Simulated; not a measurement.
# C₂H₆BO₂ radical: one molecule under many settings

How do the results and run time of C₂H₆BO₂ radical respond when the settings are drawn wide?

The runs use an electronic-structure code, Gaussian basis; the settings change from run to run.

## 1. The molecule

The structure was relaxed beforehand with PBE0-D4 in a triple-zeta def2 set.

SMILES `CO[B]OC`, 11 atoms, charge 0, spin multiplicity 2.

Atoms are counted from 1 here; the program's logs count them from 0.

Bond lengths: C1–O2 1.413 Å, C1–H6 1.092 Å, C1–H7 1.093 Å, C1–H8 1.092 Å, O2–B3 1.341 Å, B3–O4 1.341 Å, O4–C5 1.413 Å, C5–H9 1.092 Å, C5–H10 1.093 Å, C5–H11 1.092 Å. Angles: O2–C1–H6 108.9°, O2–C1–H7 111.5°, O2–C1–H8 108.9°, H6–C1–H7 109.3°, H6–C1–H8 108.9°, H7–C1–H8 109.3°, C1–O2–B3 122.4°, O2–B3–O4 121.0°, B3–O4–C5 122.4°, O4–C5–H9 108.9°, O4–C5–H10 111.5°, O4–C5–H11 108.9°, H9–C5–H10 109.3°, H9–C5–H11 108.9°, H10–C5–H11 109.3°.

## 2. rPW86-PBE/cc-pVTZ-DK

This run has finite nuclei, relativity set to none, high accuracy.

File in.yaml:

```yaml
crystal:
  periodic: [false, false, false]
  atoms:
    - {symbol: C, position_ang: [-0.605809, 2.114640, -0.977420]}
    - {symbol: O, position_ang: [-0.716063, 0.712026, -0.850233]}
    - {symbol: B, position_ang: [0.025329, 0.008143, 0.017698]}
    - {symbol: O, position_ang: [-0.104362, -1.322993, 0.116012]}
    - {symbol: C, position_ang: [0.660563, -2.094005, 1.019391]}
    - {symbol: H, position_ang: [-0.341017, 2.355808, -2.008726]}
    - {symbol: H, position_ang: [0.154470, 2.518984, -0.304588]}
    - {symbol: H, position_ang: [-1.571452, 2.568376, -0.745603]}
    - {symbol: H, position_ang: [1.241187, -2.826891, 0.455684]}
    - {symbol: H, position_ang: [1.338741, -1.468383, 1.604964]}
    - {symbol: H, position_ang: [-0.016087, -2.622806, 1.693521]}
basis:
  gaussian: {orbitals: cc-pVTZ-DK, nuclear_model: gaussian}
magnetization: {spin_polarized: true, initial_magnetization: 1}
hamiltonian: {xc: {name: rPW86-PBE}, pseudopotentials: {relativity: none}}
accuracy: high
```

The run is started by

```
$ dft run in.yaml --threads 4 --pin off --events-out ev --progress --plain --max-ram 10444MiB
```

Output:

```text
Functional definition: rPW86-PBE
  name "rPW86-PBE"
  cite "Murray, Lee & Langreth, J. Chem. Theory Comput. 5, 2754 (2009) doi:10.1021/ct900365q"
  cite "Perdew, Burke & Ernzerhof, Phys. Rev. Lett. 77, 3865 (1996) doi:10.1103/PhysRevLett.77.3865"
  parent pbe
  exchange = rpw86_x
  correlation = pbe_c
4283 factors; integrals over basis functions are off by at most 1.3e-8 eV
mean field evaluation 1: about -6946.2347 eV, gradient 5.7e1 eV
mean field evaluation 2: about -6914.6946 eV, gradient 1.1e2 eV
mean field evaluation 4: about -6958.7353 eV, gradient 6.3e0 eV
mean field evaluation 8: about -6958.8932 eV, gradient 4.8e-1 eV
mean field evaluation 16: about -6958.8943 eV, gradient 7.0e-5 eV
mean field -6958.89432911 eV, -255.7346496866 hartree, gradient 1.5e-8 eV, S^2 0.752293; 0 other end points of the search recorded, 0 dependent functions left out
reference -6958.89434446 eV, -255.7346502508 hartree; 20, 19 occupied and 214, 215 virtual orbitals, 4283 factors
WARN: the results are in doubt because the basis set is contracted for relativity, which is off
Total energy: -6958.89434446 eV, -255.7346502508 hartree
In doubt: the basis set is contracted for relativity, which is off
```

It took 21 s on 4 threads of Arm Neoverse V2, shared host; peak memory 1.6 GiB.

⟨S²⟩ 0.752. The log holds a warning on this run.

## 3. B3LYP/def2-mTZVPP

This run has multiplicity 4, atoms shaken by 0.03 Å, D3(BJ) with three-body dispersion, relativity set to scalar.

File in.yaml:

```yaml
crystal:
  periodic: [false, false, false]
  atoms:
    - {symbol: C, position_ang: [-0.644811, 2.138484, -1.016381]}
    - {symbol: O, position_ang: [-0.779603, 0.670931, -0.865346]}
    - {symbol: B, position_ang: [0.029505, 0.073919, 0.044603]}
    - {symbol: O, position_ang: [-0.116800, -1.324369, 0.107573]}
    - {symbol: C, position_ang: [0.716253, -2.111147, 0.997254]}
    - {symbol: H, position_ang: [-0.344595, 2.371458, -2.013093]}
    - {symbol: H, position_ang: [0.163027, 2.554098, -0.302149]}
    - {symbol: H, position_ang: [-1.613087, 2.533936, -0.766559]}
    - {symbol: H, position_ang: [1.335547, -2.831382, 0.483163]}
    - {symbol: H, position_ang: [1.332835, -1.446973, 1.661108]}
    - {symbol: H, position_ang: [0.011425, -2.673728, 1.674374]}
basis:
  gaussian: {orbitals: def2-mTZVPP}
magnetization: {spin_polarized: true, initial_magnetization: 3}
hamiltonian: {xc: {name: B3LYP}, dispersion: d3bjatm, pseudopotentials: {relativity: scalar}}
output: {forces: true}
```

The command is unchanged.

Output:

```text
Functional definition: B3LYP
  name "B3LYP"
  cite "Stephens, Devlin, Chabalowski & Frisch, J. Phys. Chem. 98, 11623 (1994) doi:10.1021/j100096a001"
  cite "Becke, Phys. Rev. A 38, 3098 (1988) doi:10.1103/PhysRevA.38.3098"
  cite "Lee, Yang & Parr, Phys. Rev. B 37, 785 (1988) doi:10.1103/PhysRevB.37.785"
  cite "Vosko, Wilk & Nusair, Can. J. Phys. 58, 1200 (1980) doi:10.1139/p80-159"
  parameter a0 = 0.2
  parameter ax = 0.72
  parameter ac = 0.81
  exchange = (1 - a0 - ax)*slater_x + ax*b88_x + a0*exact_x
  correlation = (1 - ac)*vwn_rpa_c + ac*lyp_c
1192 factors; their error is unknown
mean field evaluation 1: about -6930.4976 eV, gradient 4.8e1 eV
mean field evaluation 2: about -6897.8358 eV, gradient 9.5e1 eV
mean field evaluation 4: about -6941.3874 eV, gradient 1.1e1 eV
mean field evaluation 8: about -6941.9415 eV, gradient 3.3e-1 eV
mean field evaluation 16: about -6941.9405 eV, gradient 2.5e-3 eV
mean field -6941.94053878 eV, -255.1116093840 hartree, gradient 5.0e-5 eV, S^2 3.756486; 2 other end points of the search recorded, 0 dependent functions left out
the calculation of the forces begins
reference -6941.94080906 eV, -255.1116193163 hartree; 21, 18 occupied and 114, 117 virtual orbitals, 1192 factors
Total energy: -6942.21310364 eV, -255.1216259576 hartree
Relativity: scalar
Atom 0 at    -0.644811     2.138484    -1.016381 Å, force     1.559439    -1.185215     2.246517 eV/Å
Atom 1 at    -0.779603     0.670931    -0.865346 Å, force    -1.972493     3.033268    -2.799182 eV/Å
Atom 2 at     0.029505     0.073919     0.044603 Å, force     2.910683     0.904645     2.900514 eV/Å
Atom 3 at    -0.116800    -1.324369     0.107573 Å, force     0.462751    -3.394767     0.422700 eV/Å
Atom 4 at     0.716253    -2.111147     0.997254 Å, force    -1.055668     1.527123     1.444259 eV/Å
Atom 5 at    -0.344595     2.371458    -2.013093 Å, force    -0.033792    -0.103541    -0.959371 eV/Å
Atom 6 at     0.163027     2.554098    -0.302149 Å, force    -1.324898    -0.837145    -0.964900 eV/Å
Atom 7 at    -1.613087     2.533936    -0.766559 Å, force    -0.506457     0.262118    -0.034770 eV/Å
Atom 8 at     1.335547    -2.831382     0.483163 Å, force     0.012587    -0.107337    -0.668714 eV/Å
Atom 9 at     1.332835    -1.446973     1.661108 Å, force    -0.456933    -0.461718    -0.826654 eV/Å
Atom 10 at     0.011425    -2.673728     1.674374 Å, force     0.404780     0.362570    -0.760400 eV/Å
Dipole moment:     0.037429    -0.079363     0.007901 e Å
```

Run time: 2.9 s. Hardware: 4 threads of Arm Neoverse V2, shared host.

Largest force 4.575 eV/Å, dipole 0.42 D, ⟨S²⟩ 3.756.

## 4. PBE/cc-pVTZ-DK

Options: restricted open-shell orbitals, the search for lower states set to off.

File in.yaml:

```yaml
crystal:
  periodic: [false, false, false]
  atoms:
    - {symbol: C, position_ang: [-0.605809, 2.114640, -0.977420]}
    - {symbol: O, position_ang: [-0.716063, 0.712026, -0.850233]}
    - {symbol: B, position_ang: [0.025329, 0.008143, 0.017698]}
    - {symbol: O, position_ang: [-0.104362, -1.322993, 0.116012]}
    - {symbol: C, position_ang: [0.660563, -2.094005, 1.019391]}
    - {symbol: H, position_ang: [-0.341017, 2.355808, -2.008726]}
    - {symbol: H, position_ang: [0.154470, 2.518984, -0.304588]}
    - {symbol: H, position_ang: [-1.571452, 2.568376, -0.745603]}
    - {symbol: H, position_ang: [1.241187, -2.826891, 0.455684]}
    - {symbol: H, position_ang: [1.338741, -1.468383, 1.604964]}
    - {symbol: H, position_ang: [-0.016087, -2.622806, 1.693521]}
basis:
  gaussian: {orbitals: cc-pVTZ-DK}
magnetization: {spin_polarized: false, initial_magnetization: 1}
hamiltonian: {xc: {name: PBE}}
scf: {lower_state_search: off}
output: {forces: true}
```

The command is unchanged.

Output:

```text
Functional definition: PBE
  name "PBE"
  cite "Perdew, Burke & Ernzerhof, Phys. Rev. Lett. 77, 3865 (1996) doi:10.1103/PhysRevLett.77.3865"
  parent pbe
  parameter kappa = 0.804
  parameter beta = 0.06672455060314922
  exchange = pbe_x(kappa = kappa, mu = beta*pi^2/3)
  correlation = pbe_c(beta = beta)
these checks for a lower state are left out or cut short: stability, starts, cluster_reference, orbital_swaps, neighbouring_geometries, increment
1237 factors; their error is unknown
mean field evaluation 1: about -6928.8426 eV, gradient 7.6e1 eV
mean field evaluation 2: about -6900.7872 eV, gradient 1.4e2 eV
mean field evaluation 4: about -6940.0495 eV, gradient 7.4e0 eV
mean field evaluation 8: about -6940.1385 eV, gradient 4.0e-1 eV
mean field evaluation 16: about -6940.1387 eV, gradient 1.3e-4 eV
mean field -6940.13874284 eV, -255.0453946043 hartree, gradient 2.9e-6 eV, S^2 0.750000; 0 other end points of the search recorded, 0 dependent functions left out
the calculation of the forces begins
reference -6940.13878729 eV, -255.0453962378 hartree; 20, 19 occupied and 214, 215 virtual orbitals, 1237 factors
Total energy: -6940.13878729 eV, -255.0453962378 hartree
Relativity: scalar
Atom 0 at    -0.605809     2.114640    -0.977420 Å, force     0.021538     0.275519    -0.025927 eV/Å
Atom 1 at    -0.716063     0.712026    -0.850233 Å, force    -0.328710    -0.254220    -0.287607 eV/Å
Atom 2 at     0.025329     0.008143     0.017698 Å, force     0.334087     0.240498     0.294840 eV/Å
Atom 3 at    -0.104362    -1.322993     0.116012 Å, force    -0.337531    -0.225613    -0.300921 eV/Å
Atom 4 at     0.660563    -2.094005     1.019391 Å, force     0.149974    -0.152079     0.177116 eV/Å
Atom 5 at    -0.341017     2.355808    -2.008726 Å, force     0.053086     0.070736    -0.223513 eV/Å
Atom 6 at     0.154470     2.518984    -0.304588 Å, force     0.163556     0.103058     0.143114 eV/Å
Atom 7 at    -1.571452     2.568376    -0.745603 Å, force    -0.206343     0.115853     0.042062 eV/Å
Atom 8 at     1.241187    -2.826891     0.455684 Å, force     0.130297    -0.170932    -0.107789 eV/Å
Atom 9 at     1.338741    -1.468383     1.604964 Å, force     0.154384     0.124881     0.135659 eV/Å
Atom 10 at    -0.016087    -2.622806     1.693521 Å, force    -0.134338    -0.127702     0.152966 eV/Å
Dipole moment:     0.126521     0.091447     0.112520 e Å
Checks for a lower state left out: stability, starts, cluster_reference, orbital_swaps, neighbouring_geometries, increment
```

Wall time 1.9 s (4 threads of Arm Neoverse V2, shared host).

Largest force 0.506 eV/Å, dipole 0.92 D.

## 5. RPBE/def2-mTZVP

This run has charge +1, multiplicity 1.

Changes to in.yaml since step 4:

```diff
@@ -15,6 +15,4 @@
 basis:
-  gaussian: {orbitals: cc-pVTZ-DK}
-magnetization: {spin_polarized: false, initial_magnetization: 1}
-hamiltonian: {xc: {name: PBE}}
-scf: {lower_state_search: off}
-output: {forces: true}
+  gaussian: {orbitals: def2-mTZVP}
+total_charge: 1
+hamiltonian: {xc: {name: RPBE}}
```

The command is unchanged.

Output:

```text
Functional definition: RPBE
  name "RPBE"
  cite "Hammer, Hansen & Nørskov, Phys. Rev. B 59, 7413 (1999) doi:10.1103/PhysRevB.59.7413"
  cite "Perdew, Burke & Ernzerhof, Phys. Rev. Lett. 77, 3865 (1996) doi:10.1103/PhysRevLett.77.3865"
  parameter kappa = 0.804
  parameter beta = 0.06672455060314922
  exchange = rpbe_x(kappa = kappa, mu = beta*pi^2/3)
  correlation = pbe_c(beta = beta)
1110 factors; their error is unknown
mean field evaluation 1: about -6913.3357 eV, gradient 1.1e2 eV
mean field evaluation 2: about -6805.8626 eV, gradient 2.4e2 eV
mean field evaluation 4: about -6935.6466 eV, gradient 2.6e1 eV
mean field evaluation 8: about -6936.8167 eV, gradient 5.2e-2 eV
mean field evaluation 16: about -6936.7580 eV, gradient 2.9e-5 eV
mean field -6936.75799989 eV, -254.9211545927 hartree, gradient 2.9e-5 eV, S^2 0.000000; 0 other end points of the search recorded, 0 dependent functions left out
reference -6936.75804163 eV, -254.9211561263 hartree; 19, 19 occupied and 104, 104 virtual orbitals, 1110 factors
Total energy: -6936.75804163 eV, -254.9211561263 hartree
```

It took 0.8 s on 4 threads of Arm Neoverse V2, shared host.

## 6. B2GP-PLYP/def2-TZVP

Set apart from the defaults: atoms shaken by 0.03 Å, density fitting with def2-universal-jkfit.

File in.yaml:

```yaml
crystal:
  periodic: [false, false, false]
  atoms:
    - {symbol: C, position_ang: [-0.571982, 2.146468, -1.044446]}
    - {symbol: O, position_ang: [-0.713051, 0.709535, -0.817499]}
    - {symbol: B, position_ang: [0.003126, -0.016119, 0.034669]}
    - {symbol: O, position_ang: [-0.119288, -1.325033, 0.095765]}
    - {symbol: C, position_ang: [0.694472, -2.103482, 1.029709]}
    - {symbol: H, position_ang: [-0.337503, 2.355359, -1.975611]}
    - {symbol: H, position_ang: [0.127308, 2.501100, -0.358577]}
    - {symbol: H, position_ang: [-1.597935, 2.576012, -0.739339]}
    - {symbol: H, position_ang: [1.294450, -2.861794, 0.478768]}
    - {symbol: H, position_ang: [1.383845, -1.457964, 1.597071]}
    - {symbol: H, position_ang: [-0.033849, -2.639163, 1.698538]}
basis:
  gaussian: {orbitals: def2-TZVP, fitting: {mean_field: def2-universal-jkfit}}
magnetization: {spin_polarized: true, initial_magnetization: 1}
hamiltonian: {xc: {name: B2GP-PLYP}}
```

Same command.

Output:

```text
Functional definition: B2GP-PLYP
  name "B2GP-PLYP"
  cite "Karton, Tarnopolsky, Lamère, Schatz & Martin, J. Phys. Chem. A 112, 12868 (2008) doi:10.1021/jp801805p"
  cite "Becke, Phys. Rev. A 38, 3098 (1988) doi:10.1103/PhysRevA.38.3098"
  cite "Lee, Yang & Parr, Phys. Rev. B 37, 785 (1988) doi:10.1103/PhysRevB.37.785"
  parameter a = 0.65
  parameter c = 0.36
  exchange = (1 - a)*b88_x + a*exact_x
  correlation = (1 - c)*lyp_c + c*(mp2_os + mp2_ss)
487 factors; integrals over basis functions are off by at most 8.8e-1 eV
mean field evaluation 1: about -6923.2165 eV, gradient 3.4e1 eV
mean field evaluation 2: about -6923.2188 eV, gradient 3.4e1 eV
mean field evaluation 4: about -6927.7110 eV, gradient 4.1e0 eV
mean field evaluation 8: about -6927.7989 eV, gradient 6.7e-2 eV
mean field evaluation 16: about -6927.7989 eV, gradient 2.2e-4 eV
mean field -6927.79889221 eV, -254.5919134579 hartree, gradient 8.3e-6 eV, S^2 0.752459; 0 other end points of the search recorded, 0 dependent functions left out
5 core orbitals not correlated: weight in the atoms' cores, before any rotation towards them, 1.000 or more for the frozen orbitals, at most 0.000 for the correlated occupied ones
reference -6927.79902534 eV, -254.5919183504 hartree; 15, 14 occupied and 171, 172 virtual orbitals, 487 factors
second order -27.32223393 eV of doubles, -0.00000000 eV of singles
Total energy: -6937.63502955 eV, -254.9533848381 hartree
```

Wall time 2.7 s (4 threads of Arm Neoverse V2, shared host).

⟨S²⟩ 0.752.

## 7. wB97X-V/def2-SVPD

This run has atoms shaken by 0.08 Å, finite nuclei.

File in.yaml:

```yaml
crystal:
  periodic: [false, false, false]
  atoms:
    - {symbol: C, position_ang: [-0.558660, 2.233692, -1.053984]}
    - {symbol: O, position_ang: [-0.635454, 0.756388, -0.882226]}
    - {symbol: B, position_ang: [0.073254, 0.068442, 0.118791]}
    - {symbol: O, position_ang: [-0.196939, -1.375070, 0.039980]}
    - {symbol: C, position_ang: [0.644288, -1.966069, 1.121329]}
    - {symbol: H, position_ang: [-0.427046, 2.287000, -1.972659]}
    - {symbol: H, position_ang: [0.147778, 2.525299, -0.408717]}
    - {symbol: H, position_ang: [-1.508378, 2.648459, -0.722433]}
    - {symbol: H, position_ang: [1.296159, -2.846867, 0.458048]}
    - {symbol: H, position_ang: [1.152362, -1.412898, 1.688641]}
    - {symbol: H, position_ang: [0.131930, -2.666792, 1.661256]}
basis:
  gaussian: {orbitals: def2-SVPD, nuclear_model: gaussian}
magnetization: {spin_polarized: true, initial_magnetization: 1}
hamiltonian: {xc: {name: wB97X-V}}
output: {forces: true}
```

The command is unchanged.

Output:

```text
Functional definition: wB97X-V
  name "wB97X-V"
  cite "Mardirossian & Head-Gordon, Phys. Chem. Chem. Phys. 16, 9904 (2014) doi:10.1039/C3CP54374A"
  cite "Becke, J. Chem. Phys. 107, 8554 (1997) doi:10.1063/1.475007"
  cite "Vydrov & Van Voorhis, J. Chem. Phys. 133, 244103 (2010) doi:10.1063/1.3521275"
  parameter omega = 0.3/bohr
  parameter cx = 0.167
  parameter cx1 = 0.603
  parameter cx2 = 1.194
  parameter css0 = 0.556
  parameter css1 = -0.257
  parameter cos0 = 1.219
  parameter cos1 = -1.850
  parameter b = 6.0
  parameter c = 0.01
  exchange = spin_sum(e_x_unif_sr(omega)*poly(b97_u_x, 1 - cx, cx1, cx2)) + cx*exact_x_sr(omega) + exact_x_lr(omega)
  correlation = spin_sum(e_c_pw_same_spin*poly(b97_u_same, css0, css1))
      + integral(e_c_pw_opposite_spin*poly(b97_u_opposite, cos0, cos1)) + vv10(b, c)
1251 factors; their error is unknown
509 factors; integrals over basis functions are off by at most 1.2e-5 eV
mean field evaluation 1: about -6927.1750 eV, gradient 3.5e1 eV
mean field evaluation 2: about -6926.5840 eV, gradient 4.0e1 eV
mean field evaluation 4: about -6932.2444 eV, gradient 1.5e0 eV
mean field evaluation 8: about -6932.2709 eV, gradient 1.5e-1 eV
mean field evaluation 16: about -6932.2425 eV, gradient 4.2e-4 eV
mean field -6932.24252318 eV, -254.7552138841 hartree, gradient 1.6e-5 eV, S^2 0.751771; 0 other end points of the search recorded, 0 dependent functions left out
the calculation of the forces begins
reference -6932.24252160 eV, -254.7552138260 hartree; 20, 19 occupied and 134, 135 virtual orbitals, 1251 factors
Total energy: -6932.24252160 eV, -254.7552138260 hartree
Atom 0 at    -0.558660     2.233692    -1.053984 Å, force    -4.352036    -4.431464     7.056080 eV/Å
Atom 1 at    -0.635454     0.756388    -0.882226 Å, force     1.139630     0.345065     1.876868 eV/Å
Atom 2 at     0.073254     0.068442     0.118791 Å, force    -2.926703    -2.080577    -3.159702 eV/Å
Atom 3 at    -0.196939    -1.375070     0.039980 Å, force     2.384228     3.360202     3.128225 eV/Å
Atom 4 at     0.644288    -1.966069     1.121329 Å, force    -2.238492    -7.511034   -10.172011 eV/Å
Atom 5 at    -0.427046     2.287000    -1.972659 Å, force     1.667922     1.542768    -9.126456 eV/Å
Atom 6 at     0.147778     2.525299    -0.408717 Å, force     3.388113     1.885406     2.158351 eV/Å
Atom 7 at    -1.508378     2.648459    -0.722433 Å, force    -0.407841     0.145146    -0.132456 eV/Å
Atom 8 at     1.296159    -2.846867     0.458048 Å, force    -0.865442     2.857200     1.964582 eV/Å
Atom 9 at     1.152362    -1.412898     1.688641 Å, force     4.670242     5.446691     4.479182 eV/Å
Atom 10 at     0.131930    -2.666792     1.661256 Å, force    -2.459620    -1.559404     1.927337 eV/Å
Dipole moment:     0.199158     0.356965     0.231926 e Å
```

Wall time 9 s (4 threads of Arm Neoverse V2, shared host); peak memory 0.63 GiB.

Largest force 12.841 eV/Å, dipole 2.26 D, ⟨S²⟩ 0.752.

## 8. PBE-QIDH/6-31G*

Options: charge +1, multiplicity 1.

File in.yaml:

```yaml
crystal:
  periodic: [false, false, false]
  atoms:
    - {symbol: C, position_ang: [-0.605809, 2.114640, -0.977420]}
    - {symbol: O, position_ang: [-0.716063, 0.712026, -0.850233]}
    - {symbol: B, position_ang: [0.025329, 0.008143, 0.017698]}
    - {symbol: O, position_ang: [-0.104362, -1.322993, 0.116012]}
    - {symbol: C, position_ang: [0.660563, -2.094005, 1.019391]}
    - {symbol: H, position_ang: [-0.341017, 2.355808, -2.008726]}
    - {symbol: H, position_ang: [0.154470, 2.518984, -0.304588]}
    - {symbol: H, position_ang: [-1.571452, 2.568376, -0.745603]}
    - {symbol: H, position_ang: [1.241187, -2.826891, 0.455684]}
    - {symbol: H, position_ang: [1.338741, -1.468383, 1.604964]}
    - {symbol: H, position_ang: [-0.016087, -2.622806, 1.693521]}
basis:
  gaussian: {orbitals: "6-31G*"}
total_charge: 1
hamiltonian: {xc: {name: PBE-QIDH}}
```

Launched as before.

Output:

```text
Functional definition: PBE-QIDH
  name "PBE-QIDH"
  cite "Brémond, Sancho-García, Pérez-Jiménez & Adamo, J. Chem. Phys. 141, 031101 (2014) doi:10.1063/1.4890314"
  cite "Perdew, Burke & Ernzerhof, Phys. Rev. Lett. 77, 3865 (1996) doi:10.1103/PhysRevLett.77.3865"
  parameter a = 3^(-1/3)
  parameter c = 1/3
  exchange = (1 - a)*pbe_x + a*exact_x
  correlation = (1 - c)*pbe_c + c*(mp2_os + mp2_ss)
873 factors; integrals over basis functions are off by at most 7.6e-4 eV
mean field evaluation 1: about -6908.8827 eV, gradient 6.1e1 eV
mean field evaluation 2: about -6908.9272 eV, gradient 6.1e1 eV
mean field evaluation 4: about -6915.9842 eV, gradient 5.1e0 eV
mean field evaluation 8: about -6916.0447 eV, gradient 4.3e-2 eV
mean field evaluation 16: about -6916.0447 eV, gradient 2.7e-5 eV
mean field -6916.04467921 eV, -254.1599540976 hartree, gradient 5.4e-6 eV, S^2 0.000000; 0 other end points of the search recorded, 0 dependent functions left out
5 core orbitals not correlated: weight in the atoms' cores, before any rotation towards them, 1.000 or more for the frozen orbitals, at most 0.000 for the correlated occupied ones
reference -6916.04468657 eV, -254.1599543680 hartree; 14, 14 occupied and 68, 68 virtual orbitals, 873 factors
second order -21.26231601 eV of doubles, -0.00000000 eV of singles
Total energy: -6923.13212524 eV, -254.4204129351 hartree
```

Wall time 1 s (4 threads of Arm Neoverse V2, shared host).

[end of part 1 of 2]
